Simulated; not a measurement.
# CSO: lattice vibrations and screening, part 2 of 4

Aim: for CSO, relax the cell, relax to small forces and stress and compute the phonons at Γ and, if it has a gap, its response to an electric field.

DFT r2SCAN+D3(BJ), scalar-relativistic, plane waves, PAW.

## (3) A loose first relaxation

Input file input.yaml:

```yaml
crystal:
  lattice:
    - [3.2939890256, 1.9017854507, 2.0235195782]
    - [-3.2939890256, 1.9017854507, 2.0235195782]
    - [0.0, -3.8035709013, 2.0235195782]
  atoms:
    - { symbol: C, position: [0.797703, 0.797703, 0.797703] }
    - { symbol: S, position: [0.541004, 0.541004, 0.541004] }
    - { symbol: O, position: [0.991493, 0.991493, 0.991493] }
basis:
  ecutwfc: 500
kpoints:
  mp_grid: { grid: [6, 6, 6] }
hamiltonian:
  xc: r2scan
  dispersion: d3bj
scf:
  occupations: { method: gaussian, width: 0.1 }
output:
  forces: true
  stress: true
  eigenvalues: true
relax:
  adjacent_minimum: "off"
  f_tol: 0.05
  max_steps: 80
  cell: { stress_tol: 0.5 }
```

The run is started by

```console
$ dft run input.yaml --threads 4 --pin off --max-ram 10240MiB --backend cpu --events-out ev --progress --plain --runs-dir out
```

What it wrote:

```text
Warning: the engine holds no damping parameters fitted to this dispersion correction and functional, so the run takes those fitted to r2scan beside the three-body term, which d3bj leaves out (hamiltonian.dispersion, under Limitations)
Warning: RAYON_NUM_THREADS=4 ignored (pool sized by the plan → 4); use --threads N
Engine: dft, x86_64-unknown-linux-gnu
Pseudopotentials: kind: paw
Pseudopotential: C, paw, valence charge 4, recommended cutoff 500 eV (meta_gga), C.paw
Pseudopotential: S, paw, valence charge 6, recommended cutoff 500 eV (meta_gga), S.paw
Pseudopotential: O, paw, valence charge 6, recommended cutoff 500 eV (meta_gga), O.paw
Functional definition: r2SCAN
  parameter k0 = 0.174
  parameter k1 = 0.065
  parameter a1 = 4.9479
  exchange = r2scan_x(k0 = k0, k1 = k1, a1 = a1)
  correlation = r2scan_c
Crystal: 3 atoms, lattice volume = 76.058 Å³
Basis set: ecut = 500 eV, 1927 PW (Γ), exchange–correlation on 128×128×128 points (64 copies of the dense FFT grid, shifted against one another)
Bands: 12, of which v1, the nominal top of the filled ones, is band 8 counted from 1 (7 counted from 0)
Symmetry: 6 space group operations
Space group: R3m (ITA 160), of the structure as read, at distance tolerance 4.2e-5 Å
k-points: 32 of 216 (time reversal used)
Non-local potential: C, projectors of the file, l = 0: 2, l = 1: 2, l = 2: 1
Non-local potential: S, projectors of the file, l = 0: 2, l = 1: 2, l = 2: 2
Non-local potential: O, projectors of the file, l = 0: 2, l = 1: 2, l = 2: 1
PAW form: soft (Blöchl's): semilocal exchange-correlation on the pseudo side does not see the compensation charge
PAW frozen core: C, regenerated for the run's functional (the file was generated under x = pbe(κ = 0.804, μ = 0.2195149727645171), c = pbe(β = 0.06672455060314922))
PAW frozen core: S, regenerated for the run's functional (the file was generated under x = pbe(κ = 0.804, μ = 0.2195149727645171), c = pbe(β = 0.06672455060314922))
PAW frozen core: O, regenerated for the run's functional (the file was generated under x = pbe(κ = 0.804, μ = 0.2195149727645171), c = pbe(β = 0.06672455060314922))
PAW one-centre angular grid: C, 302 points (default); XC on 239 of its mesh's 2573 points in the sphere
PAW one-centre angular grid: S, 302 points (default); XC on 160 Gauss nodes
PAW one-centre angular grid: O, 302 points (default); XC on 160 Gauss nodes
Initial density: superposition of atomic densities (neutral atoms: chi_scale 0, normalization atom), corrected by the library's trained network
Initial wavefunctions: pseudopotential atomic-orbital guess
Functional: x = r2scan, c = r2scan; τ floored in thin density (d = 2e-4 eV/Å³)
SCF iter   1: F=—  HF=-1725.194282 eV  |F-HF|=—  |Δ(HF+E_count)|=         —  Δρ=9.71e-3  dr2=9.26e-2  dr2_τ=3.05e-1  ethr=1.77e-3  ⟨swp⟩=5.3  Hψ=2615  notcnv=0
preconditioner: auto → none  [insulator: Δε(μ)=5.442 eV  Ē_g=12.101 eV  σ=0.100 eV  W_gap=1.00  n_scr=12 (ndim 8)  ℏωp=15.9 eV  f_vac=0.210  D(μ)=0.00/eV (n_scr^D=0)  ε∞_Penn≈2.7]
SCF iter   2: F=—  HF=-1725.203992 eV  |F-HF|=—  |Δ(HF+E_count)|=   9.71e-3  Δρ=6.69e-3  dr2=3.68e-2  dr2_τ=7.73e-3  ethr=5.79e-4  ⟨swp⟩=2.0  Hψ=1024  notcnv=0
SCF iter   3: F=—  HF=-1725.194562 eV  |F-HF|=—  |Δ(HF+E_count)|=   9.43e-3  Δρ=2.12e-3  dr2=1.54e-3  dr2_τ=1.14e-4  ethr=2.30e-4  ⟨swp⟩=2.0  Hψ=650  notcnv=0
SCF iter   4: F=—  HF=-1725.193304 eV  |F-HF|=—  |Δ(HF+E_count)|=   1.26e-3  Δρ=1.02e-3  dr2=8.75e-4  dr2_τ=7.62e-5  ethr=9.62e-6  ⟨swp⟩=2.4  Hψ=610  notcnv=0
SCF iter   5: F=—  HF=-1725.193104 eV  |F-HF|=—  |Δ(HF+E_count)|=   2.00e-4  Δρ=2.90e-4  dr2=3.28e-5  dr2_τ=5.27e-6  ethr=5.47e-6  ⟨swp⟩=2.3  Hψ=647  notcnv=0
SCF iter   6: F=—  HF=-1725.193096 eV  |F-HF|=—  |Δ(HF+E_count)|=   8.04e-6  Δρ=8.77e-5  dr2=2.77e-6  dr2_τ=2.67e-7  ethr=2.05e-7  ⟨swp⟩=2.3  Hψ=590  notcnv=0
SCF iter   7: F=-1725.193096 eV  HF=-1725.193096 eV  |F-HF|=5.56e-8  |Δ(HF+E_count)|=   9.87e-8  Δρ=1.32e-5  dr2=8.44e-8  dr2_τ=4.73e-9  ethr=6.25e-10  ⟨swp⟩=5.2  Hψ=2290  notcnv=0
SCF 1 converged in 7 iterations: F = -1725.193096 eV  dr2 = 8.44e-8
relax step   1: F+E_penalty+E_count = -1725.19309603 eV  Δ(F+E_penalty+E_count) = +0.000e0 eV  max|allowed force component| = 1.588e0 eV/Å  Δτ_max = 0.0000 Å  P = -2.048 GPa  Ω = 76.058 Å³  (7 SCF iters, dr2 threshold 1.00e-7 eV, accepted)
Crystal: 3 atoms, lattice volume = 72.469 Å³
Basis set: ecut = 500 eV, 1819 PW (Γ), exchange–correlation on 128×128×128 points (64 copies of the dense FFT grid, shifted against one another)
Initial density: handed on by an earlier stage of this run
Initial wavefunctions: those handed on with the density
iter 1 solved again at ethr=6.39e-5 eV; its pass at ethr=3.10e-3 eV (dr2=1.02e-2 eV) is discarded
SCF iter   1: F=—  HF=-1725.226177 eV  |F-HF|=—  |Δ(HF+E_count)|=         —  Δρ=4.42e-3  dr2=1.03e-2  dr2_τ=2.10e-2  ethr=6.39e-5  ⟨swp⟩=1.3  Hψ=3086  notcnv=0
preconditioner: auto → none  [insulator: Δε(μ)=5.395 eV  Ē_g=12.270 eV  σ=0.100 eV  W_gap=1.00  n_scr=12 (ndim 8)  ℏωp=16.3 eV  f_vac=0.162  D(μ)=0.00/eV (n_scr^D=0)  ε∞_Penn≈2.8]
SCF iter   2: F=—  HF=-1725.220155 eV  |F-HF|=—  |Δ(HF+E_count)|=   6.02e-3  Δρ=1.87e-3  dr2=1.27e-3  dr2_τ=1.16e-4  ethr=6.39e-5  ⟨swp⟩=2.0  Hψ=768  notcnv=0
SCF iter   3: F=—  HF=-1725.220311 eV  |F-HF|=—  |Δ(HF+E_count)|=   1.55e-4  Δρ=1.04e-3  dr2=4.67e-4  dr2_τ=7.24e-5  ethr=7.94e-6  ⟨swp⟩=2.6  Hψ=610  notcnv=0
SCF iter   4: F=—  HF=-1725.220258 eV  |F-HF|=—  |Δ(HF+E_count)|=   5.23e-5  Δρ=3.99e-4  dr2=9.49e-5  dr2_τ=1.20e-5  ethr=2.92e-6  ⟨swp⟩=2.0  Hψ=587  notcnv=0
SCF iter   5: F=—  HF=-1725.220254 eV  |F-HF|=—  |Δ(HF+E_count)|=   4.32e-6  Δρ=1.12e-4  dr2=8.66e-6  dr2_τ=7.21e-7  ethr=5.93e-7  ⟨swp⟩=2.6  Hψ=579  notcnv=0
SCF iter   6: F=—  HF=-1725.220254 eV  |F-HF|=—  |Δ(HF+E_count)|=   3.75e-9  Δρ=3.41e-5  dr2=3.43e-7  dr2_τ=6.15e-8  ethr=5.41e-8  ⟨swp⟩=2.2  Hψ=607  notcnv=0
SCF iter   7: F=-1725.220254 eV  HF=-1725.220254 eV  |F-HF|=5.09e-8  |Δ(HF+E_count)|=   3.91e-7  Δρ=1.13e-5  dr2=3.70e-8  dr2_τ=5.19e-9  ethr=1.87e-9  ⟨swp⟩=6.5  Hψ=2101  notcnv=0
SCF 2 converged in 7 iterations: F = -1725.220254 eV  dr2 = 3.70e-8
relax step   2: F+E_penalty+E_count = -1725.22025439 eV  Δ(F+E_penalty+E_count) = -2.716e-2 eV  max|allowed force component| = 3.051e-1 eV/Å  Δτ_max = 0.0175 Å  P = -0.709 GPa  Ω = 72.469 Å³  energy of the carried Pulay correction = +6.759e-4 eV  (7 SCF iters, dr2 threshold 3.00e-7 eV, accepted)
Crystal: 3 atoms, lattice volume = 65.510 Å³
Basis set: ecut = 500 eV, 1669 PW (Γ), exchange–correlation on 128×128×128 points (64 copies of the dense FFT grid, shifted against one another)
iter 1 solved again at ethr=1.42e-4 eV; its pass at ethr=3.10e-3 eV (dr2=2.27e-2 eV) is discarded
SCF iter   1: F=—  HF=-1725.365206 eV  |F-HF|=—  |Δ(HF+E_count)|=         —  Δρ=6.95e-3  dr2=2.21e-2  dr2_τ=9.18e-2  ethr=1.42e-4  ⟨swp⟩=2.0  Hψ=2943  notcnv=0
preconditioner: auto → none  [insulator: Δε(μ)=5.262 eV  Ē_g=12.415 eV  σ=0.100 eV  W_gap=1.00  n_scr=12 (ndim 8)  ℏωp=17.2 eV  f_vac=0.086  D(μ)=0.00/eV (n_scr^D=0)  ε∞_Penn≈2.9]
SCF iter   2: F=—  HF=-1725.235655 eV  |F-HF|=—  |Δ(HF+E_count)|=   1.30e-1  Δρ=3.20e-3  dr2=2.98e-3  dr2_τ=2.74e-4  ethr=1.38e-4  ⟨swp⟩=2.2  Hψ=774  notcnv=0
SCF iter   3: F=—  HF=-1725.236397 eV  |F-HF|=—  |Δ(HF+E_count)|=   7.42e-4  Δρ=1.81e-3  dr2=1.29e-3  dr2_τ=1.96e-4  ethr=1.86e-5  ⟨swp⟩=2.4  Hψ=611  notcnv=0
SCF iter   4: F=—  HF=-1725.236247 eV  |F-HF|=—  |Δ(HF+E_count)|=   1.50e-4  Δρ=6.71e-4  dr2=2.50e-4  dr2_τ=2.88e-5  ethr=8.07e-6  ⟨swp⟩=2.0  Hψ=593  notcnv=0
SCF iter   5: F=—  HF=-1725.236235 eV  |F-HF|=—  |Δ(HF+E_count)|=   1.19e-5  Δρ=1.91e-4  dr2=1.75e-5  dr2_τ=1.11e-6  ethr=1.56e-6  ⟨swp⟩=2.0  Hψ=593  notcnv=0
SCF iter   6: F=—  HF=-1725.236237 eV  |F-HF|=—  |Δ(HF+E_count)|=   1.75e-6  Δρ=5.17e-5  dr2=1.15e-6  dr2_τ=1.40e-7  ethr=1.09e-7  ⟨swp⟩=2.6  Hψ=619  notcnv=0
SCF iter   7: F=-1725.236238 eV  HF=-1725.236237 eV  |F-HF|=6.59e-8  |Δ(HF+E_count)|=   5.87e-7  Δρ=1.52e-5  dr2=6.28e-8  dr2_τ=1.01e-8  ethr=1.87e-9  ⟨swp⟩=7.0  Hψ=2354  notcnv=0
SCF 3 converged in 7 iterations: F = -1725.236238 eV  dr2 = 6.28e-8
relax step   3: F+E_penalty+E_count = -1725.23623756 eV  Δ(F+E_penalty+E_count) = -1.598e-2 eV  max|allowed force component| = 7.377e-1 eV/Å  Δτ_max = 0.0401 Å  P = +0.719 GPa  Ω = 65.510 Å³  energy of the carried Pulay correction = +2.085e-3 eV  (7 SCF iters, dr2 threshold 3.00e-7 eV, accepted)
Crystal: 3 atoms, lattice volume = 63.684 Å³
iter 1 solved again at ethr=9.87e-6 eV; its pass at ethr=3.10e-3 eV (dr2=1.58e-3 eV) is discarded
SCF iter   1: F=—  HF=-1725.232602 eV  |F-HF|=—  |Δ(HF+E_count)|=         —  Δρ=1.55e-3  dr2=1.75e-3  dr2_τ=4.88e-3  ethr=9.87e-6  ⟨swp⟩=2.4  Hψ=3025  notcnv=0
preconditioner: auto → none  [insulator: Δε(μ)=5.184 eV  Ē_g=12.417 eV  σ=0.100 eV  W_gap=1.00  n_scr=12 (ndim 8)  ℏωp=17.4 eV  f_vac=0.081  D(μ)=0.00/eV (n_scr^D=0)  ε∞_Penn≈3.0]
SCF iter   2: F=—  HF=-1725.242143 eV  |F-HF|=—  |Δ(HF+E_count)|=   9.54e-3  Δρ=9.20e-4  dr2=6.03e-4  dr2_τ=9.89e-5  ethr=9.87e-6  ⟨swp⟩=2.0  Hψ=768  notcnv=0
SCF iter   3: F=—  HF=-1725.242088 eV  |F-HF|=—  |Δ(HF+E_count)|=   5.49e-5  Δρ=4.75e-4  dr2=5.66e-5  dr2_τ=7.83e-6  ethr=3.77e-6  ⟨swp⟩=2.0  Hψ=640  notcnv=0
SCF iter   4: F=—  HF=-1725.242147 eV  |F-HF|=—  |Δ(HF+E_count)|=   5.88e-5  Δρ=1.33e-4  dr2=7.54e-6  dr2_τ=1.27e-6  ethr=3.54e-7  ⟨swp⟩=3.0  Hψ=698  notcnv=0
SCF iter   5: F=—  HF=-1725.242151 eV  |F-HF|=—  |Δ(HF+E_count)|=   3.68e-6  Δρ=5.08e-5  dr2=2.19e-6  dr2_τ=1.83e-7  ethr=4.71e-8  ⟨swp⟩=2.0  Hψ=640  notcnv=0
SCF iter   6: F=-1725.242150 eV  HF=-1725.242151 eV  |F-HF|=4.82e-8  |Δ(HF+E_count)|=   2.82e-7  Δρ=1.76e-5  dr2=1.88e-7  dr2_τ=6.74e-9  ethr=1.87e-9  ⟨swp⟩=3.8  Hψ=1653  notcnv=0
SCF 4 converged in 6 iterations: F = -1725.242150 eV  dr2 = 1.88e-7
relax step   4: F+E_penalty+E_count = -1725.24215045 eV  Δ(F+E_penalty+E_count) = -5.913e-3 eV  max|allowed force component| = 4.201e-1 eV/Å  Δτ_max = 0.0011 Å  P = +0.424 GPa  Ω = 63.684 Å³  energy of the carried Pulay correction = +2.478e-3 eV  (6 SCF iters, dr2 threshold 3.00e-7 eV, accepted)
Crystal: 3 atoms, lattice volume = 62.040 Å³
Basis set: ecut = 500 eV, 1561 PW (Γ), exchange–correlation on 128×128×128 points (64 copies of the dense FFT grid, shifted against one another)
iter 1 solved again at ethr=1.44e-5 eV; its pass at ethr=3.10e-3 eV (dr2=2.31e-3 eV) is discarded
SCF iter   1: F=—  HF=-1725.234342 eV  |F-HF|=—  |Δ(HF+E_count)|=         —  Δρ=2.14e-3  dr2=2.44e-3  dr2_τ=5.72e-3  ethr=1.44e-5  ⟨swp⟩=2.0  Hψ=3018  notcnv=0
preconditioner: auto → none  [insulator: Δε(μ)=5.115 eV  Ē_g=12.405 eV  σ=0.100 eV  W_gap=1.00  n_scr=12 (ndim 8)  ℏωp=17.6 eV  f_vac=0.064  D(μ)=0.00/eV (n_scr^D=0)  ε∞_Penn≈3.0]
SCF iter   2: F=—  HF=-1725.244735 eV  |F-HF|=—  |Δ(HF+E_count)|=   1.04e-2  Δρ=1.18e-3  dr2=8.53e-4  dr2_τ=1.48e-4  ethr=1.44e-5  ⟨swp⟩=2.0  Hψ=768  notcnv=0
SCF iter   3: F=—  HF=-1725.244629 eV  |F-HF|=—  |Δ(HF+E_count)|=   1.06e-4  Δρ=6.52e-4  dr2=7.81e-5  dr2_τ=1.14e-5  ethr=5.33e-6  ⟨swp⟩=2.0  Hψ=640  notcnv=0
SCF iter   4: F=—  HF=-1725.244710 eV  |F-HF|=—  |Δ(HF+E_count)|=   8.09e-5  Δρ=1.04e-4  dr2=4.43e-6  dr2_τ=9.41e-7  ethr=4.88e-7  ⟨swp⟩=3.0  Hψ=708  notcnv=0
SCF iter   5: F=—  HF=-1725.244713 eV  |F-HF|=—  |Δ(HF+E_count)|=   2.72e-6  Δρ=2.57e-5  dr2=3.24e-7  dr2_τ=1.98e-8  ethr=2.77e-8  ⟨swp⟩=2.0  Hψ=608  notcnv=0
SCF iter   6: F=—  HF=-1725.244713 eV  |F-HF|=—  |Δ(HF+E_count)|=   3.99e-7  Δρ=3.60e-5  dr2=8.79e-7  dr2_τ=6.95e-8  ethr=1.87e-9  ⟨swp⟩=6.9  Hψ=2180  notcnv=0
SCF iter   7: F=-1725.244713 eV  HF=-1725.244713 eV  |F-HF|=7.24e-10  |Δ(HF+E_count)|=   1.94e-7  Δρ=3.97e-6  dr2=7.23e-9  dr2_τ=9.55e-10  ethr=1.87e-9  ⟨swp⟩=3.0  Hψ=1585  notcnv=0
SCF 5 converged in 7 iterations: F = -1725.244713 eV  dr2 = 7.23e-9
relax step   5: F+E_penalty+E_count = -1725.24471329 eV  Δ(F+E_penalty+E_count) = -2.563e-3 eV  max|allowed force component| = 2.118e-2 eV/Å  Δτ_max = 0.0070 Å  P = -0.014 GPa  Ω = 62.040 Å³  energy of the carried Pulay correction = +2.840e-3 eV  (7 SCF iters, dr2 threshold 3.00e-7 eV, accepted)
Basis set: ecut = 500 eV, 1561 PW (Γ), exchange–correlation on 120×120×120 points (64 copies of the dense FFT grid, shifted against one another)
Initial wavefunctions: pseudopotential atomic-orbital guess (no wavefunctions were taken with the density)
iter 1 solved again at ethr=1.90e-6 eV; its pass at ethr=3.10e-3 eV (dr2=3.03e-4 eV) is discarded
SCF iter   1: F=—  HF=-1725.241192 eV  |F-HF|=—  |Δ(HF+E_count)|=         —  Δρ=3.96e-4  dr2=8.59e-6  dr2_τ=4.69e-5  ethr=1.90e-6  ⟨swp⟩=3.1  Hψ=3733  notcnv=0
preconditioner: auto → none  [insulator: Δε(μ)=5.120 eV  Ē_g=12.383 eV  σ=0.100 eV  W_gap=1.00  n_scr=12 (ndim 8)  ℏωp=17.6 eV  f_vac=0.071  D(μ)=0.00/eV (n_scr^D=0)  ε∞_Penn≈3.0]
SCF iter   2: F=—  HF=-1725.241224 eV  |F-HF|=—  |Δ(HF+E_count)|=   3.21e-5  Δρ=1.99e-4  dr2=2.16e-6  dr2_τ=3.81e-6  ethr=5.37e-8  ⟨swp⟩=2.3  Hψ=641  notcnv=0
SCF iter   3: F=—  HF=-1725.241234 eV  |F-HF|=—  |Δ(HF+E_count)|=   1.05e-5  Δρ=2.83e-5  dr2=4.46e-7  dr2_τ=5.03e-8  ethr=1.35e-8  ⟨swp⟩=2.0  Hψ=640  notcnv=0
SCF iter   4: F=—  HF=-1725.241234 eV  |F-HF|=—  |Δ(HF+E_count)|=   9.43e-8  Δρ=7.28e-6  dr2=8.29e-9  dr2_τ=4.30e-9  ethr=2.79e-9  ⟨swp⟩=2.7  Hψ=654  notcnv=0
SCF iter   5: F=-1725.241234 eV  HF=-1725.241234 eV  |F-HF|=7.45e-10  |Δ(HF+E_count)|=   1.57e-8  Δρ=2.03e-6  dr2=2.07e-9  dr2_τ=4.74e-10  ethr=1.87e-11  ⟨swp⟩=5.7  Hψ=1799  notcnv=0
SCF 6 converged in 5 iterations: F = -1725.241234 eV  dr2 = 2.07e-9
relax step   6: F+E_penalty+E_count = -1725.24123428 eV  Δ(F+E_penalty+E_count) = +3.479e-3 eV  max|allowed force component| = 2.052e-2 eV/Å  Δτ_max = 0.0000 Å  P = +0.007 GPa  Ω = 62.040 Å³  stress off target by 7.90e-2 GPa  SCF on the basis re-selected at this cell (its energy is not comparable with the rows above)  (5 SCF iters)
basis re-selected at this cell: Δ(F+E_penalty+E_count) = +3.479e-3 eV, ΔP = +0.021 GPa vs the last step (what re-selecting the basis moved, of the pressure what is left beyond the Pulay correction that the steps carried, after the strain that the cell walked since its last selection, with what the two solves' SCF thresholds leave and, on support functions, any second-order correction that the steps lacked; it is no measure of the basis error at this ecutwfc). The dense FFT grid was sized anew with the basis: this SCF ran on 30×30×30 points, the steps before it on 32×32×32, so part of this shift can come from that change (see relax.cell in the input reference). This SCF's stress stands 7.90e-2 GPa from its target on what of the cell is left free (relax.cell.stress_tol is 5.00e-1 GPa) and its largest allowed force component is 2.05e-2 eV/Å (relax.f_tol is 5.00e-2 eV/Å): within both
SCF converged after 5 iterations
Free energy (F): -1725.241234 eV
Harris-Foulkes:  -1725.241234 eV  (|F-HF|=7.45e-10)
Internal energy: -1725.241234 eV  (E = F + TS)
E sigma→0 (E₀):  -1725.241234 eV
Fermi energy:    1.893941 eV
--- Per-component energies (eV) ---
  E_band       = -128.425317
  E_kinetic    = 365.951136
  E_local      = -936.149366  (includes V_loc(G=0)·N_el)
  E_nonlocal   = 104.571123
  E_hartree    = 315.370516
  E_xc         = -207.855225
  E_vxc        = -260.896310  (∫ρ·V_xc dr)
  E_paw        = -870.380816  (= ΣΔE_a)
  E_vpaw       = -48.804759  (= ΣTr[D̂ρ^β])
  E_aug_tail   = 0.001011  (compensation charges beyond the density's cutoff)
  E_vtau       = 16.161295  (kinetic-family band-sum trace: ∫τ·v_τ [+ j·A + Jᵃ·Aᵃ] dr)
  E_ewald      = -496.413342
  E_disp       = -0.169789  (pairwise vdW)
  E_core_change = -0.166481  (= ΣΔE_core)
  E_smearing   = -0.000000  (= −TS)
  E_closure    = -0.000000  (closes the sum)
  Σ components = -1725.241234   (vs F -1725.241234, Δ=0.00e0)
--- Forces (eV/Å), atoms counted from 1 ---
  atom   1  C      0.00000000    -0.00000000    -0.00907801
  atom   2  S      0.00000000     0.00000000     0.02054794
  atom   3  O      0.00000000    -0.00000000    -0.01139654
  max |Σ_I F_I| component: 7.34e-5 eV/Å
--- Stress (GPa, compression-positive) ---
        0.050108      -0.000000      -0.000000
       -0.000000       0.050108      -0.000000
       -0.000000      -0.000000      -0.078999
  P = ⅓ Tr σ = 0.0071 GPa (0.071 kbar)
--- Band table (eV; the first three rows and the last of 32) ---
  k-point 0: bands = ["-23.4254", "-14.9181", "-7.8043", "-5.1545", "-5.1545", "-4.9251", "-0.9141", "-0.9141", "4.4536", "4.4536", "5.7560", "8.7138"]
  k-point 1: bands = ["-23.4208", "-14.9126", "-7.7014", "-5.3308", "-5.1599", "-5.0212", "-1.0448", "-0.8540", "4.4868", "4.6496", "6.3131", "8.6744"]
  k-point 2: bands = ["-23.4114", "-14.9016", "-7.4389", "-5.7573", "-5.1801", "-5.1704", "-1.2802", "-0.7303", "4.5513", "5.1150", "7.5175", "8.6331"]
  k-point 31: bands = ["-23.3802", "-14.7435", "-7.4034", "-5.6990", "-5.6990", "-5.5968", "-1.4903", "-1.4903", "5.6411", "5.6411", "7.2123", "9.9259"]
--- Relaxed structure (5 steps of the walk, 5 accepted, 1 SCFs on fresh bases) ---
  F+E_penalty+E_count = -1725.24123428 eV   max|allowed force component| = 2.052e-2 eV/Å   (the final SCF, on the basis selected at the relaxed cell)
  cell:  # Å, volume = 62.0401 Å³
    - [3.032907456906715, 1.7510499366883512, 1.9469879660131901]
    - [-3.032907456906715, 1.7510499366883512, 1.9469879660131901]
    - [-4.3580632609047595e-34, -3.5020998733285933, 1.9469879660564573]
  atoms:
    - { symbol: C, position: [0.799431154818272, 0.799431154818272, 0.799431154818272] }
    - { symbol: S, position: [0.5328536104317105, 0.5328536104317105, 0.5328536104317105] }
    - { symbol: O, position: [0.997915234750018, 0.997915234750018, 0.9979152347500179] }
```

Run time: 24 s. Hardware: 4 threads of Intel Xeon at 2.50GHz (Skylake/Cascade Lake), shared host; peak memory 0.55 GiB.

Step by step:

```csv
step,E - E(step 1) (eV/cell),largest force component (eV/Å),pressure (GPa),volume (Å³)
1,0.0000,1.5883,-2.05,76.06
2,-0.0272,0.3051,-0.71,72.47
3,-0.0431,0.7377,0.72,65.51
4,-0.0491,0.4201,0.42,63.68
5,-0.0516,0.0212,-0.01,62.04
6,-0.0481,0.0205,0.01,62.04
```

Step 1 is the start. Step 6 repeats the geometry before it on a plane-wave basis chosen anew for that cell, so its energy need not be comparable with the rows above.

Lengths and angles in the start's conventional setting:

|  | before | after | change |
| --- | --- | --- | --- |
| a (Å) | 6.588 | 6.066 | -7.9 % |
| b (Å) | 6.588 | 6.066 | -7.9 % |
| c (Å) | 6.071 | 5.841 | -3.8 % |
| volume (Å³/atom) | 25.35 | 20.68 | -18.4 % |
| shortest distance (Å) | 1.176 | 1.159 | -1.5 % |
| space group (0.01 Å) | R3m | R3m | same |

The run keeps the 6 symmetry operations of the start, so it could not have lowered the symmetry.

(Continued in part 3 of 4.)
